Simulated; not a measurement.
**Nudged elastic band run: Si$_{12}$N$_{14}$O**

Input file:

```yaml
crystal:
  lattice:
    - [7.6044, 0.0, 0.0]
    - [-3.8022, 6.585604, 0.0]
    - [0.0, 0.0, 5.8126]
  atoms:
    - { symbol: Si, position: [0.79188307, 0.17954489, 0.1747753] }
    - { symbol: Si, position: [0.57580547, 0.75383654, 0.38510672] }
    - { symbol: Si, position: [0.82668294, 0.60163832, 0.12605207] }
    - { symbol: Si, position: [0.23046838, 0.82356129, 0.36835534] }
    - { symbol: Si, position: [0.39690974, 0.2295356, 0.1132017] }
    - { symbol: Si, position: [0.14079071, 0.38930374, 0.32734297] }
    - { symbol: "N", position: [0.67667073, 0.01479419, 0.40412169] }
    - { symbol: "N", position: [0.66709854, 0.69874397, 0.13182578] }
    - { symbol: "N", position: [0.96637874, 0.66499044, 0.37259501] }
    - { symbol: "N", position: [0.29917946, 0.97137262, 0.11745489] }
    - { symbol: "N", position: [0.32250377, 0.29815735, 0.35821428] }
    - { symbol: O, position: [0.665627, 0.33653401, 0.126748] }
    - { symbol: "N", position: [0.31708375, 0.65497218, 0.35714204] }
    - { symbol: Si, position: [0.78272717, 0.18071575, 0.64297844] }
    - { symbol: Si, position: [0.60595093, 0.78334528, 0.88116819] }
    - { symbol: Si, position: [0.82351092, 0.58946803, 0.62554213] }
    - { symbol: Si, position: [0.23411669, 0.8272977, 0.86679508] }
    - { symbol: Si, position: [0.40324175, 0.23076558, 0.60867814] }
    - { symbol: Si, position: [0.19130124, 0.41839231, 0.88137466] }
    - { symbol: "N", position: [0.04097203, 0.3339068, 0.62439455] }
    - { symbol: "N", position: [0.72759232, 0.0496513, 0.9075378] }
    - { symbol: "N", position: [0.67389953, 0.7019373, 0.63189875] }
    - { symbol: "N", position: [0.96899838, 0.66092368, 0.87790348] }
    - { symbol: "N", position: [0.28831029, 0.96834567, 0.61649687] }
    - { symbol: "N", position: [0.34604162, 0.30712902, 0.86088342] }
    - { symbol: "N", position: [0.66606946, 0.3292668, 0.61891987] }
    - { symbol: "N", position: [0.35031486, 0.68549423, 0.85312102] }
basis:
  ecutwfc: 420.0
kpoints:
  mp_grid: { grid: [2, 2, 3] }
hamiltonian:
  xc: pbe
  dispersion: d3bj
  pseudopotentials: { kind: paw, paw: { folder: soft_1 } }
scf:
  occupations: { method: gaussian, width: 0.05 }
  lower_state_search: "off"
neb:
  images: 5
  f_tol: 0.03
  initial_path: linear
  max_iterations: 60
  optimiser: lbfgs
  final_atoms:
    - { symbol: Si, position: [0.78393592, 0.20110533, 0.125] }
    - { symbol: Si, position: [0.60222631, 0.77627569, 0.36814599] }
    - { symbol: Si, position: [0.78719848, 0.52254034, 0.125] }
    - { symbol: Si, position: [0.21626293, 0.82062358, 0.36951658] }
    - { symbol: Si, position: [0.41811171, 0.25059622, 0.125] }
    - { symbol: Si, position: [0.18945508, 0.41904918, 0.38429375] }
    - { symbol: "N", position: [0.7116365, 0.04244927, 0.36917798] }
    - { symbol: "N", position: [0.67257905, 0.69754315, 0.125] }
    - { symbol: "N", position: [0.95527208, 0.64532611, 0.36967141] }
    - { symbol: "N", position: [0.29392224, 0.97652387, 0.125] }
    - { symbol: "N", position: [0.32720533, 0.29992634, 0.38088493] }
    - { symbol: O, position: [1.06463243, 0.3271117, 0.125] }
    - { symbol: "N", position: [0.33736209, 0.67642802, 0.37220799] }
    - { symbol: Si, position: [0.77265509, 0.17957503, 0.625] }
    - { symbol: Si, position: [0.60222631, 0.77627569, 0.88185401] }
    - { symbol: Si, position: [0.82028403, 0.59206827, 0.625] }
    - { symbol: Si, position: [0.21626293, 0.82062358, 0.88048342] }
    - { symbol: Si, position: [0.39652808, 0.22237237, 0.625] }
    - { symbol: Si, position: [0.18945508, 0.41904918, 0.86570625] }
    - { symbol: "N", position: [0.0343123, 0.33900656, 0.625] }
    - { symbol: "N", position: [0.7116365, 0.04244927, 0.88082202] }
    - { symbol: "N", position: [0.67449979, 0.71021241, 0.625] }
    - { symbol: "N", position: [0.95527208, 0.64532611, 0.88032859] }
    - { symbol: "N", position: [0.27764738, 0.95993285, 0.625] }
    - { symbol: "N", position: [0.32720533, 0.29992634, 0.86911507] }
    - { symbol: "N", position: [0.65818578, 0.32792131, 0.625] }
    - { symbol: "N", position: [0.33736209, 0.67642802, 0.87779201] }
  order_check: true
```

Command:

```bash
$ dft run input.yaml --threads 2 --pin off --max-ram 5120MiB --backend cpu --events-out ev --progress --plain --runs-dir out
```

Output, in part (warnings, iteration lines):

```
NEB end point (image 0): max|allowed force component| = 1.658e-2 eV/Å (the criterion of neb.relax_end_points is 1.000e-2)
NEB end point (image 6): max|allowed force component| = 1.671e-2 eV/Å (the criterion of neb.relax_end_points is 1.000e-2)
NEB iter   1: max|band force component| = 1.841e2 eV/Å  barrier→ = 35.2847 eV  barrier← = 35.0759 eV  Δτ_max = 0.2000 Å  (78 SCF iters)
NEB iter   2: max|band force component| = 3.037e1 eV/Å  barrier→ = 7.7688 eV  barrier← = 7.5600 eV  Δτ_max = 0.0546 Å  (40 SCF iters)
NEB iter   3: max|band force component| = 1.539e1 eV/Å  barrier→ = 5.1287 eV  barrier← = 4.9199 eV  Δτ_max = 0.0619 Å  (38 SCF iters)
NEB iter   4: max|band force component| = 5.764e0 eV/Å  barrier→ = 3.7247 eV  barrier← = 3.5160 eV  Δτ_max = 0.0528 Å  (39 SCF iters)
NEB iter   5: max|band force component| = 2.775e0 eV/Å  barrier→ = 3.3269 eV  barrier← = 3.1181 eV  Δτ_max = 0.0591 Å  (39 SCF iters)
NEB iter   6: max|band force component| = 1.244e0 eV/Å  barrier→ = 3.0967 eV  barrier← = 2.8879 eV  Δτ_max = 0.0637 Å  (40 SCF iters)
NEB iter   7: max|band force component| = 1.334e0 eV/Å  barrier→ = 2.9090 eV  barrier← = 2.7002 eV  Δτ_max = 0.0226 Å  (42 SCF iters)
NEB iter   8: max|band force component| = 7.165e-1 eV/Å  barrier→ = 2.8612 eV  barrier← = 2.6524 eV  Δτ_max = 0.0640 Å  (34 SCF iters)
[... lines left out ...]
Error: NEB band did not converge after 60 iterations: max|band force component| = 1.27e0 eV/Å (threshold 3.0e-2); raise `neb.max_iterations` in a new run, which can start from the last band evaluated (`neb.initial_path`, with `crystal.atoms` and `neb.final_atoms` set to its first and last images), …
```

The run ended unconverged. The band didn't meet its force threshold, so its energies are provisional: the largest band force was still 1.27 eV/Å, and over the last iterations the top moved between 2.22 and 2.26 eV. Limits of this set-up: no spin, though dangling bonds at a vacancy may carry it, a small cell, in which the defect meets its images.

Final band (atoms are numbered from 1 in the order of the input):

```
image  path coordinate (Å)  energy (eV)  Si1–Si6 (Å)  Si3–O12 (Å)  Si5–O12 (Å)
    0                 0.00         0.00         2.48         1.76         1.78
    1                 0.55         0.54         2.42         1.72         2.02
    2                 1.16         1.89         2.49         1.66         2.57
    3                 1.79         2.22         2.75         1.70         2.87
    4                 3.19         0.96         3.32         1.80         3.22
    5                 4.39         0.92         3.41         2.76         3.71
    6                 5.54         0.21         3.07         3.13         3.02
```

Time of the run: 44 min on 2 threads of Arm Neoverse V2, with other jobs on the host, peak memory 1.4 GiB.
